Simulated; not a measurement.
**RbTl3 (Fm-3m): SCF with some post-processing, by script**

The task is an SCF with some post-processing, for RbTl3 (Fm-3m).

Computed with an electronic-structure code through its Python package. Level of theory: DFT PBEsol+D4, plane waves, PAW.

### 1 Starting point

Symmetry: Fm-3m, No. 225, cubic system. The conventional cell has a = 8.236 Å, b = 8.236 Å, c = 8.236 Å, α = 90.00°, β = 90.00°, γ = 90.00°. Rb (site symmetry m-3m) has 8 Tl at 3.57 Å as nearest neighbours. Around Tl (site symmetry -43m) lie 4 Rb at 3.57 Å and 4 Tl at 3.57 Å. Tl (site symmetry m-3m) has 8 Tl at 3.57 Å as nearest neighbours.

The script holds or builds the structure itself.

### 2 The script

rbtl3.py

```python
'''Electronic structure of RbTl3, looked at from several sides.'''

from pathlib import Path

import dft as az
from ase.io.cube import read_cube_data
from ase.units import Bohr
import matplotlib.pyplot as plt
import numpy as np
from pymatgen.core import Structure

DISPERSION = 'd4'
SMEARING = 'fermi_dirac'
WIDTH_EV = 0.2
KGRID = (5, 5, 5)

crystal = (
    az.Lattice.fcc(8.235994)
    .space_group(225)
    .atom('Rb', (0.0, 0.0, 0.0))
    .atom('Tl', (0.25, 0.75, 0.75))
    .atom('Tl', (0.5, 0.0, 0.0))
    .primitive()
)

calculation = (
    crystal.calculation()
    .basis(24 * az.Ha, xc_grid=2)
    .functional(az.Functional.PBESOL, dispersion=DISPERSION)
    .pseudopotentials('paw')
    .occupations(SMEARING, width=WIDTH_EV)  # fractional filling near the Fermi level
    .kpoints(*KGRID, shift=0.5)
    .density_of_states(energy_step=0.1, projected=True)
    .stress()
    .density()  # keep the density on its grid
    .output_files(volumetric_format='cube')
    .bader_charges()
)
done = calculation.run(threads=1, backend='cpu')
report = done.report

n_atoms = len(report['lattice']['sites'])
print('F =', round(report['free_energy_ev'], 4), 'eV for', n_atoms, 'atoms')
print('E(sigma -> 0) =', round(report['energy_sigma0_ev'], 4), 'eV, TS =', round(report['entropy_ts_ev'], 5), 'eV')
print('closed by', report['closed_by'], 'after', report['n_iterations'], 'iterations')

dos = done.density_of_states()
energy = np.asarray(dos.energies_ev) - dos.fermi_ev
projected = done.projected_density_of_states()
# electrons in each projected shell, from the curves below the Fermi level
step = energy[1] - energy[0]
for index, site in enumerate(projected.sites):
    for shell in site.shells:
        curve = sum(np.sum(part.g_bin_mean_per_ev, axis=0) for part in shell.curves)
        print(f'site {index} {site.species:2s} {shell.label:3s} filled {curve[energy <= 0].sum() * step:7.3f}  at E_F {np.interp(0, energy, curve):7.3f} /eV')

# principal values and the von Mises stress of the deviator
principal = np.linalg.eigvalsh(np.array(report['stress_gpa']))
mises = np.sqrt(0.5 * sum((principal[i] - principal[i - 1]) ** 2 for i in range(3)))
print('principal stresses (GPa, compression positive):', np.round(principal, 3))
print(f'mean {principal.mean():.3f} GPa, von Mises {mises:.3f} GPa, PV = {principal.mean() * report["setup"]["cell_volume_ang3"] / 160.21766:.4f} eV')

field = sum(channel.density_e_per_ang3 for channel in done.density().channels[:2])
fig, ax = plt.subplots(figsize=(4, 3.4))
shown = ax.imshow(np.log10(np.clip(field[:, :, 0].T, 1e-3, None)), origin='lower', extent=(0, 1, 0, 1))
fig.colorbar(shown, label='log10 density (e/A^3)')
ax.set(xlabel='fraction of grid vector 1', ylabel='fraction of grid vector 2')
fig.savefig('density_plane.png', dpi=100)
print(f'plane through the origin: {field[:, :, 0].min():.4f} to {field[:, :, 0].max():.4f} e/A^3')

final = Structure(done.lattice.cell_ang, [s.symbol for s in done.lattice.sites], [s.position_frac for s in done.lattice.sites])
distances = np.array([n.nn_distance for shell in final.get_all_neighbors(6.0) for n in shell])
values, counts = np.unique(distances.round(2), return_counts=True)
print('distance (A)  neighbours per atom')
for value, count in list(zip(values, counts))[:14]:
    print(f'{value:10.2f} {count / len(final):10.2f}')

# cube files hold the density in electrons per cubic bohr
folder = Path(done.write_results('cubes'))
print('\n'.join((folder / 'rho.cube').read_text().splitlines()[: 6 + 4]))
values, cube_atoms = read_cube_data(str(folder / 'rho.cube'))
print('electrons from the file:', round(values.mean() * cube_atoms.get_volume() / Bohr ** 3, 3))

charges = done.bader_charges()
for atom in charges.atoms:
    print(f'Bader charge {atom.symbol:2s} {atom.partial_charge_e:+.3f} e')
```

### 3 The calls as engine input

The engine receives this input:

```yaml
crystal:
  lattice:
    bravais: fcc
    a: 8.235994
  space_group: 225
  atoms:
    - { symbol: Rb, position: [0.0, 0.0, 0.0] }
    - { symbol: Tl, position: [0.25, 0.75, 0.75] }
    - { symbol: Tl, position: [0.5, 0.0, 0.0] }
  reduce_to_primitive: true
basis:
  ecutwfc: 653.073269903712
  xc_grid: 2
kpoints:
  mp_grid:
    grid: [5, 5, 5]
    shift: [0.5, 0.5, 0.5]
hamiltonian:
  xc: pbesol
  dispersion: d4
  pseudopotentials:
    kind: paw
scf:
  occupations:
    method: fermi_dirac
    width: 0.2
output:
  write_density: true
  volumetric_format: cube
  bader: true
  dos:
    de: 0.1
    projected: true
  stress: true
```

### 4 The run

Run with:

```bash
$ python rbtl3.py
```

The program printed:

```text
DeckWarning: crystal.symmetry: narrowed to the stabiliser of the k-point mesh — unitary ops 48 → 12; excluded 36 operations that carry a point of the 5×5×5 mesh (shift [0.5, 0.5, 0.5]) off the mesh (the run samples exactly the mesh kpoints.mp_grid names, as [...]
F = -37104.6851 eV for 4 atoms
E(sigma -> 0) = -37104.5232 eV, TS = 0.32369 eV
closed by deck_thresholds after 7 iterations
site 0 Rb 4S  filled   1.930  at E_F   0.009 /eV
site 0 Rb 5S  filled   0.314  at E_F   0.011 /eV
site 0 Rb 4P  filled   5.926  at E_F   0.006 /eV
site 1 Tl 6S  filled   1.672  at E_F   0.056 /eV
site 1 Tl 6P  filled   1.605  at E_F   0.275 /eV
site 1 Tl 5D  filled   9.985  at E_F   0.001 /eV
site 2 Tl 6S  filled   1.672  at E_F   0.056 /eV
site 2 Tl 6P  filled   1.605  at E_F   0.275 /eV
site 2 Tl 5D  filled   9.985  at E_F   0.001 /eV
site 3 Tl 6S  filled   1.535  at E_F   0.012 /eV
site 3 Tl 6P  filled   1.720  at E_F   0.228 /eV
site 3 Tl 5D  filled   9.979  at E_F   0.002 /eV
principal stresses (GPa, compression positive): [-2.384 -2.384 -2.025]
mean -2.264 GPa, von Mises 0.359 GPa, PV = -1.9736 eV
plane through the origin: 0.0395 to 2.1428 e/A^3
distance (A)  neighbours per atom
      3.57       8.00
      4.12       6.00
      5.82      12.00
dft rho
values in e/bohr^3 (x slowest, z fastest)
    4    0.000000    0.000000    0.000000
   50    0.000000    0.155638    0.155638
   50    0.155638    0.000000    0.155638
   50    0.155638    0.155638    0.000000
   37   37.000000    0.000000    0.000000    0.000000
   81   81.000000    3.890943    3.890943    3.890943
   81   81.000000   11.672830   11.672830   11.672830
   81   81.000000    7.781887    7.781887    7.781887
electrons from the file: 48.0
Bader charge Rb +0.643 e
Bader charge Tl -0.189 e
Bader charge Tl -0.189 e
Bader charge Tl -0.265 e
```

(Warnings from the package without file and line, shortened.)

Run time: 24 s. Hardware: 1 thread of Arm Neoverse V2, shared host; peak memory 0.65 GiB.

Lines on the test bed's own set-up are left out of the output.

### 5 The run's own record

The report of the run holds:

| item | value |
| --- | --- |
| SCF cycles in all | 7 |
| k-points solved | 19 |
| plane waves | 5209 |
| bands | 31 |
| valence electrons | 48 |
| free energy (eV) | -37104.68506 |
| Fermi level (eV) | 7.585 |
| lowest empty less highest filled level on the mesh, by band count (eV) | -0.359 |
| pressure (GPa; positive when compressed) | -2.26 |

### 6 Density of states

From dos.tsv among the run's results, states per cell in windows of 2 eV from the Fermi level (on a coarse mesh the curve is spiky, and it ends where the bands solved end):

| from | to | states |
| --- | --- | --- |
| -10 | -8 | 0.05 |
| -8 | -6 | 2.27 |
| -6 | -4 | 3.60 |
| -4 | -2 | 0.08 |
| -2 | 0 | 4.01 |
| 0 | 2 | 4.52 |
| 2 | 4 | 5.98 |
| 4 | 6 | 3.49 |

### 7 What came out

| quantity | value |
| --- | --- |
| free energy | -37104.6851 eV (-9276.1713 eV/atom) |
| gap on the mesh | none |
| pressure | -2.26 GPa |
| Bader charges | Rb +0.64, Tl -0.26 to -0.19 e |

The mesh shows no gap. The pressure of -2.3 GPa means that the cell would shrink if relaxed at this level. Bader's partition moves up to 0.6 e between the atoms; in a metal this marks the more electronegative partner, not separate ions. Reading the output:
- For a metal this k-point mesh is coarse: on a finer one energies can move by several to tens of meV an atom and pressures by half a GPa or more, differences at one mesh by less.
- Projections exist only for the shells that the potentials hold, some of them semicore, and samples at single energies can miss narrow peaks.
- The empty d shell of the heavier alkali and alkaline-earth atoms, which makes much of a conduction band, may have no channel.
- Spin-orbit coupling, which matters for elements this heavy, is left out.
- Densities and potentials on the grid are those of the valence electrons, and inside the cores they hang on the potentials used.
- This cell is a computed structure, which may not be the phase found in nature.
- The computed bands are complete only to about 3.9 eV above the Fermi level; beyond that the density of states is undercounted.
